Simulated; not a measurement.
Program: an electronic-structure code.

The input (input.yaml):

```yaml
crystal:
  lattice:
    - [10.171307, 0.0, 0.0]
    - [-2.542827, 5.767781, 0.0]
    - [0.0, 0.0, 17.10142]
  atoms:
    - { symbol: Zr, position: [0.0, 0.0, 0.0584747] }
    - { symbol: Zr, position: [0.1398835, 0.55185055, 0.13759455] }
    - { symbol: O, position: [0.31814171, 0.89661793, 0.12682784] }
    - { symbol: O, position: [0.459114, 0.3364559, 0.0855672] }
    - { symbol: O, position: [0.02393462, 0.73643433, 0.09131723] }
    - { symbol: O, position: [0.15225636, 0.21362721, 0.12113778] }
    - { symbol: Zr, position: [0.32639304, 0.20231607, 0.19323175] }
    - { symbol: Zr, position: [0.43388988, 0.75497285, 0.22499118] }
    - { symbol: O, position: [0.16530616, -0.05063222, 0.24985591] }
    - { symbol: O, position: [0.25342446, 0.47145784, 0.21909599] }
    - { symbol: O, position: [0.42753217, 0.03653428, 0.27492752] }
    - { symbol: O, position: [0.50429116, 0.47665697, 0.23145914] }
    - { symbol: Zr, position: [0.5, 0.0, 0.0584747] }
    - { symbol: Zr, position: [0.64957035, 0.5431848, 0.13178729] }
    - { symbol: O, position: [0.8216413, 0.87553272, 0.11944459] }
    - { symbol: O, position: [0.959114, 0.3364559, 0.0855672] }
    - { symbol: O, position: [0.54974896, 0.79453017, 0.12233894] }
    - { symbol: O, position: [0.69150185, 0.2625717, 0.09314924] }
    - { symbol: Zr, position: [0.82309394, 0.22151884, 0.185826] }
    - { symbol: Zr, position: [0.96339329, 0.82354196, 0.21906776] }
    - { symbol: O, position: [0.66059364, -0.01836211, 0.2504201] }
    - { symbol: O, position: [0.76135286, 0.48534908, 0.21102874] }
    - { symbol: O, position: [0.91903994, 0.06621095, 0.26434891] }
    - { symbol: O, position: [1.01149632, 0.51361493, 0.22556381] }
    - { symbol: As, position: [0.60122286, 0.10133818, 0.33453052], spin: 1.0 }
magnetization:
  spin_polarized: true
basis:
  ecutwfc: 420.0
kpoints:
  mp_grid: { grid: [1, 2, 1] }
hamiltonian:
  xc: lda
  pseudopotentials: { kind: paw, paw: { folder: soft_1 } }
scf:
  occupations: { method: fermi_dirac, width: 0.05 }
  lower_state_search: "off"
  max_iter: 72
md:
  timestep: 1
  n_steps: 25
  ensemble: nvt_langevin
  temperature: 1800.0
  initial_velocities: maxwell_boltzmann
  seed: 602343
  friction: 0.005
  constraints: [{ sites: [0, 3, 12, 15] }]
  pressure: 1.0
```

Command:

```bash
$ dft run input.yaml --threads 4 --pin off --max-ram 10240MiB --backend cpu --events-out ev --progress --plain --runs-dir out
```

Q: What happens when this is run?

A: The program refused the input.

```
Error: invalid value for `md.pressure`: only applies to ensemble: npt_langevin — drop it or switch ensemble
```

The LDA dynamics run behind this (25 atoms in its input) lasted 0.03 s of wall time on 4 threads of Arm Neoverse V1. The host was shared, and the program was a development build.
